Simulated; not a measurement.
# BiBr: one candidate structure

Aim: relax BiBr from this start, structure reported for this formula (C2/m, No. 12), and see where it ends.

Program: an electronic-structure code. Level of theory: DFT PBE, scalar-relativistic, plane waves, PAW. These are calculated values, not measurements.

## Step 1: Starting point

It takes space group C2/m (No. 12, monoclinic). The conventional cell has a = 13.064 Å, b = 4.338 Å, c = 20.061 Å, α = 90.00°, β = 107.42°, γ = 90.00°. Bi (site symmetry m) has 4 Br at 2.94 to 2.95 Å and 1 Bi at 3.04 Å as nearest neighbours. Bi (site symmetry m) is surrounded by 3 Bi at 3.02 to 3.04 Å. Br (site symmetry m) is surrounded by 2 Bi at 2.95 Å. Br (site symmetry m) has 2 Bi at 2.94 Å as nearest neighbours.

Coordinates:

```xyz
16
Lattice="6.5320 -2.1690 0.0000 6.5320 2.1690 0.0000 -6.0057 0.0000 19.1409" Properties=species:S:1:pos:R:3 pbc="T T T"
Bi   -1.2344    0.0000    6.6980
Bi    8.2927    0.0000   12.4429
Bi   -3.7876    0.0000   19.0467
Bi   10.8458    0.0000    0.0942
Bi   -0.7793    0.0000    9.7046
Bi    7.8375    0.0000    9.4363
Bi    1.7624    0.0000    2.9134
Bi    5.2958    0.0000   16.2275
Br    0.6009    0.0000   17.0268
Br    6.4573    0.0000    2.1141
Br   -0.0708    0.0000   13.2028
Br    7.1291    0.0000    5.9381
Br    3.4042    0.0000    7.3417
Br    3.6540    0.0000   11.7992
Br   -3.1149    0.0000   15.5731
Br   10.1732    0.0000    3.5679
```

## Step 2: Probe: one point at the start

The input, input.yaml:

```yaml
crystal:
  lattice:
    - [6.532, -2.169, 0.0]
    - [6.532, 2.169, 0.0]
    - [-6.00574, 0.0, 19.14092]
  atoms:
    - { symbol: Bi, position: [0.06638, 0.06638, 0.34993] }
    - { symbol: Bi, position: [0.93362, 0.93362, 0.65007] }
    - { symbol: Bi, position: [0.16753, 0.16753, 0.99508] }
    - { symbol: Bi, position: [0.83247, 0.83247, 0.00492] }
    - { symbol: Bi, position: [0.17343, 0.17343, 0.50701] }
    - { symbol: Bi, position: [0.82657, 0.82657, 0.49299] }
    - { symbol: Bi, position: [0.20488, 0.20488, 0.15221] }
    - { symbol: Bi, position: [0.79512, 0.79512, 0.84779] }
    - { symbol: Br, position: [0.45494, 0.45494, 0.88955] }
    - { symbol: Br, position: [0.54506, 0.54506, 0.11045] }
    - { symbol: Br, position: [0.31168, 0.31168, 0.68977] }
    - { symbol: Br, position: [0.68832, 0.68832, 0.31023] }
    - { symbol: Br, position: [0.43691, 0.43691, 0.38356] }
    - { symbol: Br, position: [0.56309, 0.56309, 0.61644] }
    - { symbol: Br, position: [0.13559, 0.13559, 0.8136] }
    - { symbol: Br, position: [0.86441, 0.86441, 0.1864] }
basis:
  ecutwfc: 420
kpoints:
  mp_grid: { grid: [4, 4, 1] }
hamiltonian:
  xc: pbe
scf:
  occupations: { method: gaussian, width: 0.1 }
  lower_state_search: "off"
output:
  forces: true
  stress: true
  eigenvalues: true
```

Started as:

```
$ dft run input.yaml --threads 4 --pin off --max-ram 10240MiB --backend cpu --events-out ev --progress --plain --runs-dir out
```

Standard output, shortened:

```text
Warning: RAYON_NUM_THREADS=4 ignored (pool sized by the plan → 4); use --threads N
[...]
Pseudopotentials: kind: paw
Pseudopotential: Bi, paw, valence charge 15, recommended cutoff 420 eV (normal), Bi.paw
Pseudopotential: Br, paw, valence charge 7, recommended cutoff 420 eV (normal), Br.paw
Functional definition: PBE
[...]
Crystal: 16 atoms, lattice volume = 542.374 Å³
Basis set: ecut = 420 eV, 10643 PW (Γ), exchange–correlation on 96×96×270 points (8 copies of the dense FFT grid, shifted against one another)
Bands: 106, of which v1, the nominal top of the filled ones, is band 88 counted from 1 (87 counted from 0)
Symmetry: 4 space group operations
Space group: C2/m (ITA 12), of the structure as read, at distance tolerance 8.2e-5 Å
k-points: 7 of 16
[...]
SCF iter   1: F=—  HF=-121445.118598 eV  |F-HF|=—  |Δ(HF+E_count)|=         —  Δρ=2.02e-3  dr2=4.47e-2  ethr=1.77e-3  ⟨swp⟩=9.1  Hψ=3375  notcnv=0  defer=1
[...]
SCF iter   8: F=-121445.110704 eV  HF=-121445.110704 eV  |F-HF|=7.71e-10  |Δ(HF+E_count)|=   1.17e-7  Δρ=1.64e-6  dr2=1.99e-8  ethr=5.68e-11  ⟨swp⟩=10.1  Hψ=3200  notcnv=0
[...]
SCF converged after 8 iterations
Free energy (F): -121445.110704 eV
[...]
E sigma→0 (E₀):  -121445.108158 eV
Entropy (-TS):   -0.005092 eV (-0.318 meV/atom)
Fermi energy:    6.688756 eV
[...]
--- Forces (eV/Å), atoms counted from 1 ---
  atom   1  Bi    -0.08261125     0.00000000    -0.00132017
  atom   2  Bi     0.08261125     0.00000000     0.00132017
  atom   3  Bi     0.00756462     0.00000000     0.00321675
  atom   4  Bi    -0.00756462     0.00000000    -0.00321675
  atom   5  Bi    -0.02029297     0.00000000     0.00429309
  atom   6  Bi     0.02029297     0.00000000    -0.00429309
  atom   7  Bi    -0.06236259     0.00000000    -0.02790542
  atom   8  Bi     0.06236259     0.00000000     0.02790542
[...]
--- Stress (GPa, compression-positive) ---
        1.740133       0.000000       0.074505
        0.000000       1.143247       0.000000
        0.074505       0.000000       2.004293
  P = ⅓ Tr σ = 1.6292 GPa (16.292 kbar)
--- Band table (eV; the first three rows and the last of 7) ---
[...]
```

Run time: 6.7 s. Hardware: 4 threads of Arm Neoverse V2, shared host; peak memory 1.6 GiB.

From the probe: pressure 1.6 GPa, largest force 0.12 eV/Å, gap on this mesh 0.16 eV. The gap decides the next run's mesh: 10×10×2 points and a smearing of 0.01 eV.

## Step 3: The relaxation

input.yaml: that of step 2 with these lines changed.

```diff
@@ -25,3 +25,3 @@
 kpoints:
-  mp_grid: { grid: [4, 4, 1] }
+  mp_grid: { grid: [10, 10, 2] }
 hamiltonian:
@@ -29,4 +29,3 @@
 scf:
-  occupations: { method: gaussian, width: 0.1 }
-  lower_state_search: "off"
+  occupations: { method: gaussian, width: 0.01 }
 output:
@@ -35 +34,6 @@
   eigenvalues: true
+relax:
+  adjacent_minimum: "off"
+  f_tol: 0.01
+  max_steps: 80
+  cell: { stress_tol: 0.05 }
```

Started as:

```
$ dft run input.yaml --threads 4 --pin off --max-ram 10240MiB --backend cpu --events-out ev --progress --plain --runs-dir out
```

Standard output:

```text
Warning: RAYON_NUM_THREADS=4 ignored (pool sized by the plan → 4); use --threads N
Engine: dft, aarch64-unknown-linux-gnu
[... 4 set-up lines as earlier in the session ...]
  parameter kappa = 0.804
  parameter beta = 0.06672455060314922
  exchange = pbe_x(kappa = kappa, mu = beta*pi^2/3)
  correlation = pbe_c(beta = beta)
Crystal: 16 atoms, lattice volume = 542.374 Å³
Basis set: ecut = 420 eV, 10643 PW (Γ), exchange–correlation on 96×96×270 points (8 copies of the dense FFT grid, shifted against one another)
Bands: 106, of which v1, the nominal top of the filled ones, is band 88 counted from 1 (87 counted from 0)
[... 2 set-up lines as earlier in the session ...]
k-points: 62 of 200
Non-local potential: Bi, projectors of the file, l = 0: 2, l = 1: 2, l = 2: 2, l = 3: 2
Non-local potential: Br, projectors of the file, l = 0: 2, l = 1: 2, l = 2: 2
PAW form: soft (Blöchl's): semilocal exchange-correlation on the pseudo side does not see the compensation charge
PAW one-centre angular grid: Bi, 590 points (default); XC on 64 Gauss nodes
PAW one-centre angular grid: Br, 110 points (default); XC on 64 Gauss nodes
Initial density: superposition of atomic densities (neutral atoms: chi_scale 0, normalization atom), corrected by the library's trained network
Initial wavefunctions: pseudopotential atomic-orbital guess
Functional: x = pbe(κ = 0.804, μ = 0.2195149727645171), c = pbe(β = 0.06672455060314922)
SCF iter   1: F=—  HF=-121445.152022 eV  |F-HF|=—  |Δ(HF+E_count)|=         —  Δρ=2.02e-3  dr2=4.41e-2  ethr=1.77e-3  ⟨swp⟩=6.6  Hψ=28177  notcnv=0  defer=103
preconditioner: auto → Resta (q_TF=auto, 2.262 Å⁻¹)  ε∞=4.1  [insulator: Δε(μ)=0.172 eV  Ē_g=8.931 eV  σ=0.010 eV  W_gap=1.00  n_scr=116 (ndim 8)  ℏωp=15.6 eV  f_vac=0.026  D(μ)=0.00/eV (n_scr^D=0)  ε∞_Penn≈4.1]
SCF iter   2: F=—  HF=-121445.143185 eV  |F-HF|=—  |Δ(HF+E_count)|=   8.84e-3  Δρ=9.16e-4  dr2=6.51e-3  ethr=2.50e-5  ⟨swp⟩=2.9  Hψ=10731  notcnv=0  defer=730
SCF iter   3: F=—  HF=-121445.143320 eV  |F-HF|=—  |Δ(HF+E_count)|=   1.35e-4  Δρ=3.04e-4  dr2=6.99e-4  ethr=3.70e-6  ⟨swp⟩=2.1  Hψ=8829  notcnv=0  defer=730
SCF iter   4: F=—  HF=-121445.143574 eV  |F-HF|=—  |Δ(HF+E_count)|=   2.54e-4  Δρ=7.60e-5  dr2=6.17e-5  ethr=3.97e-7  ⟨swp⟩=2.8  Hψ=10771  notcnv=0  defer=730
SCF iter   5: F=—  HF=-121445.143710 eV  |F-HF|=—  |Δ(HF+E_count)|=   1.36e-4  Δρ=2.78e-5  dr2=6.91e-6  ethr=3.50e-8  ⟨swp⟩=2.0  Hψ=8649  notcnv=0  defer=730
SCF iter   6: F=—  HF=-121445.143716 eV  |F-HF|=—  |Δ(HF+E_count)|=   5.92e-6  Δρ=8.77e-6  dr2=1.04e-6  ethr=3.93e-9  ⟨swp⟩=2.0  Hψ=8250  notcnv=0  defer=730
SCF iter   7: F=-121445.143717 eV  HF=-121445.143717 eV  |F-HF|=4.38e-8  |Δ(HF+E_count)|=   5.06e-7  Δρ=2.65e-6  dr2=7.82e-8  ethr=5.68e-11  ⟨swp⟩=13.2  Hψ=41143  notcnv=0
SCF 1 converged in 7 iterations: F = -121445.143717 eV  dr2 = 7.82e-8
relax step   1: F+E_penalty+E_count = -121445.14371659 eV  Δ(F+E_penalty+E_count) = +0.000e0 eV  max|allowed force component| = 1.005e-1 eV/Å  Δτ_max = 0.0000 Å  P = +1.623 GPa  Ω = 542.374 Å³  (7 SCF iters, dr2 threshold 1.00e-7 eV, accepted)
[... from here on, the SCF cycles and remarks between the steps are left out ...]
relax step   2: F+E_penalty+E_count = -121445.45047992 eV  Δ(F+E_penalty+E_count) = -3.068e-1 eV  max|allowed force component| = 2.619e-1 eV/Å  Δτ_max = 0.1946 Å  P = -0.082 GPa  Ω = 592.156 Å³  energy of the carried Pulay correction = -6.320e-3 eV  (8 SCF iters, dr2 threshold 1.60e-6 eV, accepted)
relax step   3: F+E_penalty+E_count = -121445.57336768 eV  Δ(F+E_penalty+E_count) = -1.229e-1 eV  max|allowed force component| = 7.945e-2 eV/Å  Δτ_max = 0.0810 Å  P = +0.090 GPa  Ω = 613.483 Å³  energy of the carried Pulay correction = -8.862e-3 eV  (6 SCF iters, dr2 threshold 1.60e-6 eV, accepted)
relax step   4: F+E_penalty+E_count = -121445.60345167 eV  Δ(F+E_penalty+E_count) = -3.008e-2 eV  max|allowed force component| = 9.876e-2 eV/Å  Δτ_max = 0.1239 Å  P = +0.072 GPa  Ω = 636.960 Å³  energy of the carried Pulay correction = -1.155e-2 eV  (7 SCF iters, dr2 threshold 3.95e-7 eV, accepted)
relax step   5: F+E_penalty+E_count = -121445.61231832 eV  Δ(F+E_penalty+E_count) = -8.867e-3 eV  max|allowed force component| = 2.109e-2 eV/Å  Δτ_max = 0.0437 Å  P = -0.042 GPa  Ω = 641.342 Å³  energy of the carried Pulay correction = -1.205e-2 eV  (6 SCF iters, dr2 threshold 6.10e-7 eV, accepted)
relax step   6: F+E_penalty+E_count = -121445.61520163 eV  Δ(F+E_penalty+E_count) = -2.883e-3 eV  max|allowed force component| = 1.198e-2 eV/Å  Δτ_max = 0.0472 Å  P = +0.020 GPa  Ω = 638.127 Å³  energy of the carried Pulay correction = -1.169e-2 eV  (7 SCF iters, dr2 threshold 2.78e-8 eV, accepted)
relax step   7: F+E_penalty+E_count = -121445.61550251 eV  Δ(F+E_penalty+E_count) = -3.009e-4 eV  max|allowed force component| = 2.732e-3 eV/Å  Δτ_max = 0.0112 Å  P = +0.002 GPa  Ω = 638.602 Å³  energy of the carried Pulay correction = -1.174e-2 eV  (7 SCF iters, dr2 threshold 8.96e-9 eV, accepted)
relax step   8: F+E_penalty+E_count = -121445.61556790 eV  Δ(F+E_penalty+E_count) = -6.539e-5 eV  max|allowed force component| = 1.188e-3 eV/Å  Δτ_max = 0.0119 Å  P = -0.002 GPa  Ω = 638.848 Å³  energy of the carried Pulay correction = -1.177e-2 eV  (9 SCF iters, accepted)
relax step   9: F+E_penalty+E_count = -121445.63517522 eV  Δ(F+E_penalty+E_count) = -1.961e-2 eV  max|allowed force component| = 2.016e-3 eV/Å  Δτ_max = 0.0000 Å  P = +0.048 GPa  Ω = 638.848 Å³  stress off target by 1.19e-1 GPa  SCF on the basis re-selected at this cell (its energy is not comparable with the rows above)  (8 SCF iters)
relax step  10: F+E_penalty+E_count = -121445.63835874 eV  Δ(F+E_penalty+E_count) = -3.184e-3 eV  max|allowed force component| = 6.219e-3 eV/Å  Δτ_max = 0.0276 Å  P = +0.036 GPa  Ω = 645.162 Å³  energy of the carried Pulay correction = -7.101e-4 eV  (7 SCF iters, dr2 threshold 3.52e-8 eV, accepted)
relax step  11: F+E_penalty+E_count = -121445.63978810 eV  Δ(F+E_penalty+E_count) = -1.429e-3 eV  max|allowed force component| = 1.261e-2 eV/Å  Δτ_max = 0.0333 Å  P = +0.018 GPa  Ω = 654.055 Å³  energy of the carried Pulay correction = -1.728e-3 eV  (7 SCF iters, dr2 threshold 1.41e-8 eV, accepted)
relax step  12: F+E_penalty+E_count = -121445.63380365 eV  Δ(F+E_penalty+E_count) = +5.984e-3 eV  max|allowed force component| = 1.465e-1 eV/Å  Δτ_max = 0.0278 Å  P = -0.042 GPa  Ω = 654.217 Å³  energy of the carried Pulay correction = -1.748e-3 eV  (8 SCF iters, dr2 threshold 9.95e-9 eV, rejected (line search))
relax step  13: F+E_penalty+E_count = -121445.64006873 eV  Δ(F+E_penalty+E_count) = -2.806e-4 eV  max|allowed force component| = 2.831e-3 eV/Å  Δτ_max = 0.0134 Å  P = +0.002 GPa  Ω = 655.240 Å³  energy of the carried Pulay correction = -1.867e-3 eV  (10 SCF iters, accepted)
relax step  14: F+E_penalty+E_count = -121445.64003693 eV  Δ(F+E_penalty+E_count) = +3.180e-5 eV  max|allowed force component| = 6.352e-3 eV/Å  Δτ_max = 0.0187 Å  P = -0.006 GPa  Ω = 657.022 Å³  energy of the carried Pulay correction = -2.076e-3 eV  (9 SCF iters, accepted)
relax step  15: F+E_penalty+E_count = -121445.64187082 eV  Δ(F+E_penalty+E_count) = -1.834e-3 eV  max|allowed force component| = 6.373e-3 eV/Å  Δτ_max = 0.0000 Å  P = -0.009 GPa  Ω = 657.022 Å³  stress off target by 1.57e-2 GPa  SCF on the basis re-selected at this cell (its energy is not comparable with the rows above)  (6 SCF iters)
basis re-selected at this cell: Δ(F+E_penalty+E_count) = -1.834e-3 eV, ΔP = -0.003 GPa vs the last step (what re-selecting the basis moved, of the pressure what is left beyond the Pulay correction that the steps carried, after the strain that the cell walked since its last selection, with what the two solves' SCF thresholds leave and, on support functions, any second-order correction that the steps lacked; it is no measure of the basis error at this ecutwfc). This SCF's stress stands 1.57e-2 GPa from its target on what of the cell is left free (relax.cell.stress_tol is 5.00e-2 GPa) and its largest allowed force component is 6.37e-3 eV/Å (relax.f_tol is 1.00e-2 eV/Å): within both
SCF converged after 6 iterations
Free energy (F): -121445.641871 eV
Harris-Foulkes:  -121445.641871 eV  (|F-HF|=2.04e-10)
Internal energy: -121445.641871 eV  (E = F + TS)
E sigma→0 (E₀):  -121445.641871 eV
Fermi energy:    4.578729 eV
--- Per-component energies (eV) ---
  E_band       = -1602.533750
  E_kinetic    = 3470.381994
  E_local      = -19486.861766  (includes V_loc(G=0)·N_el)
  E_nonlocal   = 5044.429487
  E_hartree    = 6861.052682
  E_xc         = -3319.220859
  E_vxc        = -1971.984722  (∫ρ·V_xc dr)
  E_paw        = -103277.180909  (= ΣΔE_a)
  E_vpaw       = -2380.601517  (= ΣTr[D̂ρ^β])
  E_aug_tail   = -0.003525  (compensation charges beyond the density's cutoff)
  E_ewald      = -10738.238974
  E_smearing   = -0.000000  (= −TS)
  E_closure    = -0.000000  (closes the sum)
  Σ components = -121445.641871   (vs F -121445.641871, Δ=0.00e0)
--- Forces (eV/Å), atoms counted from 1 ---
  atom   1  Bi     0.00435664     0.00000000     0.00237413
  atom   2  Bi    -0.00435664     0.00000000    -0.00237413
  atom   3  Bi     0.00571886    -0.00000000     0.00637259
  atom   4  Bi    -0.00571886     0.00000000    -0.00637259
  atom   5  Bi     0.00581185    -0.00000000    -0.00538230
  atom   6  Bi    -0.00581185     0.00000000     0.00538230
  atom   7  Bi    -0.00027125    -0.00000000    -0.00171467
  atom   8  Bi     0.00027125     0.00000000     0.00171467
  atom   9  Br     0.00332176     0.00000000    -0.00044392
  atom  10  Br    -0.00332176    -0.00000000     0.00044392
  atom  11  Br     0.00429679    -0.00000000    -0.00027688
  atom  12  Br    -0.00429679     0.00000000     0.00027688
  atom  13  Br    -0.00007115    -0.00000000    -0.00016948
  atom  14  Br     0.00007115     0.00000000     0.00016948
  atom  15  Br    -0.00130708    -0.00000000     0.00047748
  atom  16  Br     0.00130708     0.00000000    -0.00047748
  max |Σ_I F_I| component: 1.73e-18 eV/Å
--- Stress (GPa, compression-positive) ---
       -0.009427      -0.000000      -0.004929
       -0.000000      -0.004996       0.000000
       -0.004929       0.000000      -0.011874
  P = ⅓ Tr σ = -0.0088 GPa (-0.088 kbar)
--- Band table (eV; the first three rows and the last of 62) ---
  k-point 0: bands = ["-18.9282", "-18.9282", "-18.9231", "-18.9231", "-18.8846", "-18.8846", "-18.8794", "-18.8794", "-18.7408", "-18.7405", "-18.7304", "-18.7300", "-18.7070", "-18.7061", "-18.6975", "-18.6972", "-18.6873", "-18.6870", "-18.6636", "-18.6626", "-17.8994", "-17.8554", "-17.7840", "-17.7788", "-17.7378", "-17.7365", "-17.7349", "-17.7284", "-17.6914", "-17.6811", "-17.6551", "-17.6461", "-17.6305", "-17.6088", "-17.5989", "-17.5874", "-17.5828", "-17.5434", "-17.4845", "-17.4409", "-10.7795", "-10.7597", "-10.7148", "-10.6970", "-10.4079", "-10.3987", "-10.3537", "-10.3485", "-7.1628", "-7.1216", "-6.1779", "-6.1119", "-5.7160", "-5.6479", "-3.9868", "-3.9415", "0.4810", "0.8010", "0.9004", "0.9029", "0.9426", "0.9506", "0.9631", "1.1129", "1.2292", "1.2874", "1.3294", "1.3434", "1.5930", "1.7183", "1.7308", "1.7414", "1.7846", "1.8030", "1.8283", "1.8365", "1.8405", "1.9627", "1.9760", "2.1407", "3.4430", "3.4952", "3.5208", "3.7147", "3.9524", "4.0200", "4.0561", "4.1059", "5.3835", "5.4990", "5.7855", "5.8847", "6.4269", "6.4711", "6.5128", "6.5200", "6.6656", "6.6957", "6.7313", "6.7753", "7.4820", "7.7573", "7.8963", "7.9465", "9.3140", "10.1636"]
[... 3 lines left out ...]
--- Relaxed structure (13 steps of the walk, 12 accepted, 2 SCFs on fresh bases) ---
  F+E_penalty+E_count = -121445.64187082 eV   max|allowed force component| = 6.373e-3 eV/Å   (the final SCF, on the basis selected at the relaxed cell)
  cell:  # Å, volume = 657.0223 Å³
    - [7.510855168068353, -2.13565530865933, -0.10361011534227003]
    - [7.510855168068353, 2.13565530865933, -0.10361011534227003]
    - [-7.209344189533374, 0.0, 20.57943208406992]
  atoms:
    - { symbol: Bi, position: [0.07285355098599047, 0.07285355098599047, 0.35668789925273764] }
    - { symbol: Bi, position: [0.9271464490140096, 0.9271464490140096, 0.6433121007472621] }
    - { symbol: Bi, position: [0.1757823523781576, 0.1757823523781576, 0.9939096250514309] }
    - { symbol: Bi, position: [0.8242176476218424, 0.8242176476218424, 0.006090374948568527] }
    - { symbol: Bi, position: [0.18118414864376256, 0.18118414864376256, 0.5050703933176836] }
    - { symbol: Bi, position: [0.8188158513562374, 0.8188158513562374, 0.49492960668231617] }
    - { symbol: Bi, position: [0.21039458840227887, 0.21039458840227887, 0.14151766843282712] }
    - { symbol: Bi, position: [0.7896054115977212, 0.7896054115977212, 0.8584823315671728] }
    - { symbol: Br, position: [0.4331665754237995, 0.4331665754237995, 0.8904501765797013] }
    - { symbol: Br, position: [0.5668334245762005, 0.5668334245762005, 0.10954982342029833] }
    - { symbol: Br, position: [0.3198429840203894, 0.3198429840203894, 0.6803558570845422] }
    - { symbol: Br, position: [0.6801570159796105, 0.6801570159796105, 0.3196441429154575] }
    - { symbol: Br, position: [0.457441074015389, 0.457441074015389, 0.38440281731022485] }
    - { symbol: Br, position: [0.5425589259846109, 0.5425589259846109, 0.6155971826897748] }
    - { symbol: Br, position: [0.1456302494477018, 0.1456302494477018, 0.8191022849597057] }
    - { symbol: Br, position: [0.8543697505522981, 0.8543697505522981, 0.18089771504029406] }
```

Run time: 20 min. Hardware: 4 threads of Arm Neoverse V2, shared host; peak memory 3.7 GiB.

Step by step:

```csv
step,E - E(step 1) (eV/cell),largest force component (eV/Å),pressure (GPa),volume (Å³)
1,0.0000,0.1005,1.62,542.37
2,-0.3068,0.2619,-0.08,592.16
3,-0.4297,0.0795,0.09,613.48
4,-0.4597,0.0988,0.07,636.96
5,-0.4686,0.0211,-0.04,641.34
6,-0.4715,0.0120,0.02,638.13
7,-0.4718,0.0027,0.00,638.60
8,-0.4719,0.0012,0.00,638.85
9,-0.4915,0.0020,0.05,638.85
10,-0.4946,0.0062,0.04,645.16
11,-0.4961,0.0126,0.02,654.05
12,-0.4901,0.1465,-0.04,654.22
13,-0.4964,0.0028,0.00,655.24
14,-0.4963,0.0064,-0.01,657.02
15,-0.4982,0.0064,-0.01,657.02
```

Step 1 is the start. Steps 9, 15 each repeat the geometry before them on a plane-wave basis chosen anew, so the energy can jump there without any move. Step 12 was tried and not accepted.

Lengths and angles in the start's conventional setting:

|  | before | after | change |
| --- | --- | --- | --- |
| a (Å) | 13.064 | 15.023 | +15.0 % |
| b (Å) | 4.338 | 4.271 | -1.5 % |
| c (Å) | 20.061 | 21.806 | +8.7 % |
| β (°) | 107.42 | 110.10 | +2.5 % |
| volume (Å³/atom) | 33.90 | 41.06 | +21.1 % |
| shortest distance (Å) | 2.939 | 2.942 | +0.1 % |
| space group (0.01 Å) | C2/m | C2/m | same |

The end holds layers, chains or molecules that no bond joins, and this functional has no dispersion term, so the space between them comes out too large.

Forces and stress were held to the start's 4 operations: a distortion of lower symmetry was not tested.

[end of part 1 of 2]
